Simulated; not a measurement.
# BIr (P-6m2): further runs

The runs below take BIr through band structure, with HSE06, HSE03, HSEsol.

Everything below comes from runs of the program. Logs are shortened: lines on timing, memory, paths and dates and some standing lists are left out, and cuts for length are marked.

### Step 1. Starting point

It takes space group P-6m2 (No. 187, hexagonal). Conventional cell: a = 3.042 Å, b = 3.042 Å, c = 2.703 Å, α = 90.00°, β = 90.00°, γ = 120.00°. Around Ir (site symmetry -6m2) lie 6 B at 2.22 Å. B (site symmetry -6m2) has 6 Ir at 2.22 Å as nearest neighbours.

The cell comes from a database or a generator and needn't be the stable form of this composition.

### Step 2. Band structure, HSE06

input

```
crystal:
  lattice:
    - [3.0421080792, 0.0, 0.0]
    - [-1.5210540396, 2.6345428776, 0.0]
    - [0.0, 0.0, 2.70297231]
  atoms:
    - { symbol: Ir, position: [0.6666666667, 0.3333333333, 0.0] }
    - { symbol: B, position: [0.0, 0.0, 0.5] }
hamiltonian:
  xc: hse06
  pseudopotentials: { kind: paw }
kpoints:
  mp_grid: { grid: [5, 5, 5] }
  band_path:
    path:
      - [[0.0, 0.0, 0.0], [0.5, 0.0, 0.0], [0.3333333333, 0.3333333333, 0.0], [0.0, 0.0, 0.0], [0.0, 0.0, 0.5], [0.5, 0.0, 0.5], [0.3333333333, 0.3333333333, 0.5], [0.0, 0.0, 0.5]]
      - [[0.5, 0.0, 0.5], [0.5, 0.0, 0.0]]
      - [[0.3333333333, 0.3333333333, 0.0], [0.3333333333, 0.3333333333, 0.5]]
    npoints: 4
scf:
  occupations: { method: fermi_dirac, width: 0.05 }
  n_extra_bands: 6
output:
  forces: true
  stress: true
  eigenvalues: true
  fatbands: false
```

Potentials or basis: built-in PAW.

Log:

```text
Warning: output.stress: scf.convergence.dr2_threshold = 1e-7 eV (the SCF's general default) is looser than the 2e-10 eV advised for a printed stress (1e-10 eV for each atom of the cell: 2). What an SCF threshold leaves in a stress goes as its square root, and in the free energy as the threshold itself, and one threshold admits the most on a small cell: of the crystals measured, under no hybrid functional and no lock of the moments, on runs that ended without the residual-converged pass, on stresses that held no estimate of that error, the worst erred by over 100 MPa in a component at 1e-7 eV an atom and by under 5 at 1e-10. Set scf.convergence.dr2_threshold to 2e-10 eV or tighter. The threshold is an SCF's pass mark: one that does not reach it within its budget of iterations ends unconverged, or closes short of it on a stop that the run arms, and scf.convergence.dr2_threshold's page says what that costs each kind of run
Warning: output.stress: scf.exx.energy_threshold = 1e-6 eV is looser than the 2e-8 eV advised for a stress under a hybrid functional (1e-8 eV for each atom of the cell: 2). Every SCF of the exchange loop can meet its threshold on dr2 while the loop round them stops early: no threshold on dr2 bounds what that leaves in the stress. Set scf.exx.energy_threshold to 2e-8 eV or tighter. The threshold is the loop's pass mark: a loop that does not reach it within its budget of cycles ends unconverged, and scf.exx.energy_threshold's page has the law
scf.n_extra_bands = 6 over 10 filled bands (N_el = 20.0): the run solves 16 bands
GPUs: using 1 of 1 available (devices: 1).
Engine: dft, x86_64-unknown-linux-gnu
Pseudopotentials: kind: paw
Pseudopotential: Ir, paw, valence charge 17, recommended cutoff 420 eV (normal), Ir.paw
Pseudopotential: B, paw, valence charge 3, recommended cutoff 420 eV (normal), B.paw
Functional definition: HSE06
  parameter a = 0.25
  parameter omega = 0.11/bohr
  exchange = pbe_x - a*pbe_x_sr(omega) + a*exact_x_sr(omega)
  correlation = pbe_c
device memory: the entry about to start is reckoned to put 0.4 GiB on a device that reports 58.1 GiB free (of which the cap on the GPU budget leaves the run 18.0 GiB)
GPU FFT provider: cuFFT
GPU libraries: cuBLAS 13.8.2, cuFFT 12.4.0, cuSOLVER 12.3.4
Crystal: 2 atoms, lattice volume = 21.663 Å³
Basis set: ecut = 420 eV, 417 PW (Γ), exchange–correlation on 48×48×40 points (8 copies of the dense FFT grid, shifted against one another)
Bands: 16, of which v1, the nominal top of the filled ones, is band 10 counted from 1 (9 counted from 0)
Symmetry: 12 space group operations
Space group: P-6m2 (ITA 187), of the structure as read, at distance tolerance 2.8e-5 Å
k-points: 15 of 125 (time reversal used)
Non-local potential: Ir, projectors of the file, l = 0: 3, l = 1: 2, l = 2: 2, l = 3: 1
Non-local potential: B, projectors of the file, l = 0: 2, l = 1: 2, l = 2: 1
PAW form: soft (Blöchl's): semilocal exchange-correlation on the pseudo side does not see the compensation charge
PAW frozen core: Ir, regenerated for the run's functional, and the local potential with it (the file was generated under x = pbe(κ = 0.804, μ = 0.2195149727645171), c = pbe(β = 0.06672455060314922))
PAW frozen core: B, regenerated for the run's functional, and the local potential with it (the file was generated under x = pbe(κ = 0.804, μ = 0.2195149727645171), c = pbe(β = 0.06672455060314922))
PAW one-centre angular grid: Ir, 590 points (default); XC on 64 Gauss nodes
PAW one-centre angular grid: B, 110 points (default); XC on 64 Gauss nodes
Initial density: superposition of atomic densities (neutral atoms: chi_scale 0, normalization atom), corrected by the library's trained network
Initial wavefunctions: pseudopotential atomic-orbital guess
GPU buffer pool allocated for 11520 grid points (all kernels)
GPU transforms: local potential and band sums: pruned to the plane-wave sphere, on 24×24×18
[... 38 lines left out ...]
preconditioner: auto → none  [insulator: Δε(μ)=0.628 eV  Ē_g=14.907 eV  σ=0.050 eV  W_gap=0.50  n_scr=8 (ndim 8)  ℏωp=27.6 eV  f_vac=0.000  D(μ)=0.96/eV (n_scr^D=8)]
SCF iter   2: F=—  HF=-12093.555240 eV  |F-HF|=—  |Δ(HF+E_count)|=   3.40e-8  Δρ=3.06e-5  dr2=3.61e-8  ethr=6.78e-10  ⟨swp⟩=3.1  Hψ=476  notcnv=0
SCF iter   3: F=-12093.555240 eV  HF=-12093.555240 eV  |F-HF|=2.76e-9  |Δ(HF+E_count)|=   1.00e-8  Δρ=3.23e-6  dr2=3.36e-9  ethr=1.80e-10  ⟨swp⟩=3.5  Hψ=438  notcnv=0
SCF 3 converged in 3 iterations: F = -12093.555240 eV  dr2 = 3.36e-9
  Residual-converged pass: ⟨swp⟩=2.9  Hψ=430  notcnv=0  max |occ|·‖R‖ = 2.4e-6 eV (tolerance 2.4e-6 eV)  dr2=3.40e-9  dr2_onsite=1.50e-10  max |Δocc| = 3.8e-14
hybrid outer 2: dexx = +1.249e-7 eV, tail = 1.21e-8 eV, Δε = 1.38e-3 eV (about 5.38e-5 eV left of the loop's levels)
device memory: the entry about to start is reckoned to put 0.3 GiB on a device that reports 51.1 GiB free (of which the cap on the GPU budget leaves the run 18.0 GiB)
NSCF: frozen V_eff on 39 k-points, pencils in batches of 32, up to order 72
hybrid SCF converged: 2 outer / 8 inner (+6 warm-up), last move |dexx| = 1.25e-7 eV, tail = 1.21e-8 eV
Stability not checked: this state was not tested for a lower state beside it, because the functional holds exact exchange (a hybrid, or Hartree-Fock), whose exchange loop this test does not read (fock_operator; see scf.lower_state_search)
Free energy (F): -12093.555240 eV
Frozen-core exchange: fock
Harris-Foulkes:  -12093.555240 eV  (|F-HF|=2.76e-9)
Internal energy: -12093.548502 eV  (E = F + TS)
E sigma→0 (E₀):  -12093.551871 eV
Entropy (-TS):   -0.006738 eV (-3.369 meV/atom)
Fermi energy:    20.312423 eV
--- Per-component energies (eV) ---
  E_band       = -179.301644
  E_kinetic    = 670.464967
  E_local      = -1401.350424  (includes V_loc(G=0)·N_el)
  E_nonlocal   = 85.102094
  E_hartree    = 540.898576
  E_xc         = -239.754103
  E_vxc        = -268.455264  (∫ρ·V_xc dr)
  E_exx        = -62.392727  (= α·E_x^exact, valence–valence)
  E_paw        = -9301.458434  (= ΣΔE_a)
  E_vpaw       = -222.072740  (= ΣTr[D̂ρ^β])
  E_aug_tail   = 0.000049  (compensation charges beyond the density's cutoff)
  E_ewald      = -2382.845297
  E_core_change = -2.213203  (= ΣΔE_core)
  E_smearing   = -0.006738  (= −TS)
  E_closure    = 0.000000  (closes the sum)
  Σ components = -12093.555240   (vs F -12093.555240, Δ=0.00e0)
--- Forces (eV/Å), atoms counted from 1 ---
  atom   1  Ir     0.00000000     0.00000000    -0.00000000
  atom   2  B      0.00000000     0.00000000    -0.00000000
  max |Σ_I F_I| component: 3.93e-17 eV/Å
--- Stress (GPa, compression-positive) ---
       -7.143222      -0.000000       0.000000
       -0.000000      -7.143222      -0.000000
        0.000000      -0.000000      -7.964016
  P = ⅓ Tr σ = -7.4168 GPa (-74.168 kbar)
--- Band table (eV; the first three rows and the last of 15) ---
  k-point 0: bands = ["-77.0745", "-32.5561", "-32.4909", "-32.4909", "5.3266", "12.9210", "14.1381", "14.1381", "18.6267", "18.6267", "23.3692", "26.6453", "26.6453", "28.9702", "35.0656", "35.0656"]
  k-point 1: bands = ["-77.0648", "-32.7480", "-32.4746", "-32.4746", "6.3948", "13.3730", "14.5507", "14.5507", "17.1424", "17.1424", "21.8364", "27.0486", "27.0486", "29.3815", "35.8984", "35.8984"]
  k-point 2: bands = ["-77.0488", "-33.0509", "-32.4478", "-32.4478", "8.9990", "12.2964", "14.9460", "14.9460", "15.9250", "15.9250", "21.9998", "25.7746", "25.7746", "30.4240", "35.5651", "38.4185"]
  k-point 14: bands = ["-77.0382", "-33.0207", "-32.6532", "-32.5589", "9.8487", "11.8727", "12.9561", "16.5491", "17.0168", "20.3126", "22.3358", "25.7632", "27.0950", "28.3994", "31.2501", "33.8231"]
```

bands.tsv:

```text
[... 57 lines left out ...]
9.130849	-97.371779	-52.965690	-52.964029	-52.925374	-10.119139	-8.386585	-6.778927	-5.136822	-3.773512	-1.604519	0.173912	1.531205	8.379979	14.122347	14.429455	16.206276
9.421418	-97.361720	-53.116589	-52.948053	-52.945648	-10.119629	-7.872996	-6.383615	-6.270553	-4.038835	-1.035205	2.616103	2.649297	7.080035	11.541063	12.746310	15.906744
9.711986	-97.351611	-53.304887	-52.930041	-52.926657	-10.178123	-8.803862	-7.046277	-3.886323	-3.689642	-0.397814	3.548291	5.045949	5.961483	8.493546	10.227989	15.107858
10.002554	-97.347401	-53.382116	-52.922486	-52.918615	-10.225828	-9.147044	-7.291065	-3.784772	-2.049841	-0.173909	3.962374	5.444788	6.898778	7.022094	8.131653	14.857922
```

Run time: 19 s. Hardware: 1 × NVIDIA H100 80GB HBM3 with 2 threads of AMD EPYC 7R13 (Zen 3), shared host; peak memory 1.7 GiB.

Results:

* Free energy: -12093.5552 eV
* Pressure: -7.4 GPa
* Band gap on the k mesh: none (metal or under the smearing width)

Stress tensor (GPa, compression positive):
```
-7.14  0.00  0.00
 0.00 -7.14  0.00
 0.00  0.00 -7.96
```

Levels at the corners of the path, in eV from the Fermi level:
```csv
point,band 8,band 9,band 10,band 11,band 12,band 13
Γ,-6.17,-1.69,-1.69,3.06,6.33,6.33
M,-4.70,-2.25,-2.10,0.35,1.09,7.92
K,-4.48,-2.88,-1.82,-1.55,0.90,9.10
Γ,-6.17,-1.69,-1.69,3.06,6.33,6.33
A,-5.48,-4.34,-4.34,2.15,5.14,5.14
L,-4.06,-1.28,-1.19,0.46,6.51,6.75
H,-3.78,-2.05,-0.17,3.96,5.44,6.90
A,-5.48,-4.34,-4.34,2.15,5.14,5.14
L,-4.06,-1.28,-1.19,0.46,6.51,6.75
M,-4.70,-2.25,-2.10,0.35,1.09,7.92
K,-4.48,-2.88,-1.82,-1.55,0.90,9.10
H,-3.78,-2.05,-0.17,3.96,5.44,6.90
```

Caveat: the k mesh is coarse (spacing up to 0.48 Å⁻¹), so the values aren't converged, least of all with exact exchange; spin-orbit coupling is left out, which moves the levels of the heavy elements; the PAW data sets come from PBE, with cores solved anew for the run's functional, which leaves a small shift of forces and pressure; the thresholds are loose for stress.

### Step 3. Band structure, HSE03

input, as its differences from that of step 2:

```diff
@@ -9,3 +9,3 @@
 hamiltonian:
-  xc: hse06
+  xc: { exchange: pbe, correlation: pbe, exx: { coeff: 0.25, omega: 0.3 } }
   pseudopotentials: { kind: paw }
```

Potentials or basis: built-in PAW.

It took 16 s on 1 × NVIDIA H100 80GB HBM3 with 2 threads of AMD EPYC 7R13 (Zen 3), shared host; peak memory 1.7 GiB.

The run converged. Its results:

```
Free energy            : -12093.5508 eV
Pressure               : -6.8 GPa
Band gap on the k mesh : none (metal or under the smearing width)
```

Stress tensor (GPa, compression positive):
```
-6.53  0.00  0.00
 0.00 -6.53  0.00
 0.00  0.00 -7.27
```

Levels at the corners of the path, in eV from the Fermi level:
```csv
point,band 6,band 7,band 8,band 9,band 10,band 11,band 12,band 13,band 14,band 15
Γ,-7.23,-6.00,-6.00,-1.57,-1.57,2.96,6.20,6.20,8.54,14.61
M,-8.45,-6.15,-4.55,-2.15,-1.99,0.31,1.04,7.78,11.99,12.87
K,-8.93,-6.18,-4.33,-2.77,-1.73,-1.48,0.82,8.95,14.22,14.79
Γ,-7.23,-6.00,-6.00,-1.57,-1.57,2.96,6.20,6.20,8.54,14.61
A,-8.86,-5.33,-5.33,-4.18,-4.18,2.03,5.02,5.02,10.38,13.91
L,-8.05,-6.85,-3.93,-1.22,-1.09,0.43,6.38,6.62,8.88,10.54
H,-8.96,-7.12,-3.64,-1.94,-0.17,3.86,5.32,6.78,6.92,8.00
A,-8.86,-5.33,-5.33,-4.18,-4.18,2.03,5.02,5.02,10.38,13.91
L,-8.05,-6.85,-3.93,-1.22,-1.09,0.43,6.38,6.62,8.88,10.54
M,-8.45,-6.15,-4.55,-2.15,-1.99,0.31,1.04,7.78,11.99,12.87
K,-8.93,-6.18,-4.33,-2.77,-1.73,-1.48,0.82,8.95,14.22,14.79
H,-8.96,-7.12,-3.64,-1.94,-0.17,3.86,5.32,6.78,6.92,8.00
```

Caveat: the k mesh is coarse (spacing up to 0.48 Å⁻¹), so the values aren't converged, least of all with exact exchange; spin-orbit coupling is left out, which moves the levels of the heavy elements; the PAW data sets come from PBE, with cores solved anew for the run's functional, which leaves a small shift of forces and pressure; the thresholds are loose for stress.

### Step 4. Band structure, HSEsol

input, as its differences from that of step 3:

```diff
@@ -9,3 +9,6 @@
 hamiltonian:
-  xc: { exchange: pbe, correlation: pbe, exx: { coeff: 0.25, omega: 0.3 } }
+  xc:
+    exchange: hjs_pbesol
+    correlation: pbesol
+    exx: { coeff: 0.25, omega: 0.207 }
   pseudopotentials: { kind: paw }
```

It took 24 s on 1 × NVIDIA H100 80GB HBM3 with 2 threads of AMD EPYC 7R13 (Zen 3), shared host; peak memory 1.7 GiB.

The run converged. Its results:

```yaml
Free_energy: -11990.0788 eV
Pressure: -12.1 GPa
Band_gap_on_the_k_mesh: none (metal or under the smearing width)
```

Stress tensor (GPa, compression positive):
```
-11.59   0.00   0.00
  0.00 -11.59   0.00
  0.00   0.00 -13.07
```

Levels at the corners of the path, in eV from the Fermi level:
```tsv
point	band 8	band 9	band 10	band 11	band 12	band 13
Γ	-6.17	-1.68	-1.68	3.07	6.35	6.35
M	-4.70	-2.24	-2.10	0.35	1.09	7.94
K	-4.47	-2.88	-1.83	-1.54	0.91	9.12
Γ	-6.17	-1.68	-1.68	3.07	6.35	6.35
A	-5.48	-4.34	-4.34	2.15	5.16	5.16
L	-4.05	-1.29	-1.18	0.46	6.55	6.72
H	-3.79	-2.04	-0.18	3.97	5.49	6.86
A	-5.48	-4.34	-4.34	2.15	5.16	5.16
L	-4.05	-1.29	-1.18	0.46	6.55	6.72
M	-4.70	-2.24	-2.10	0.35	1.09	7.94
K	-4.47	-2.88	-1.83	-1.54	0.91	9.12
H	-3.79	-2.04	-0.18	3.97	5.49	6.86
```

Caveat: the k mesh is coarse (spacing up to 0.48 Å⁻¹), so the values aren't converged, least of all with exact exchange; spin-orbit coupling is left out, which moves the levels of the heavy elements; the PAW data sets come from PBE, with cores solved anew for the run's functional, which leaves a small shift of forces and pressure; the thresholds are loose for stress.

### Step 5. Summary

| level | gap on the mesh (eV) | pressure (GPa) |
| --- | --- | --- |
| HSE06 | none | -7.4 |
| HSE03 | none | -6.8 |
| HSEsol | none | -12.1 |

Alike in all rows: task band structure; potentials or basis built-in PAW; no spin polarisation; cell as given; k mesh 5 × 5 × 5; cutoff (eV) 420; smearing fermi-dirac 0.05 eV; the mesh is coarse, so values aren't converged.

Caveats: all runs use coarse meshes; spin-orbit coupling is left out, which moves the levels of the heavy elements; the PAW data sets come from PBE, with cores solved anew for the run's functional, which leaves a small shift of forces and pressure; the thresholds are loose for stress.

Absolute energies hang on the potentials; compare differences alone.
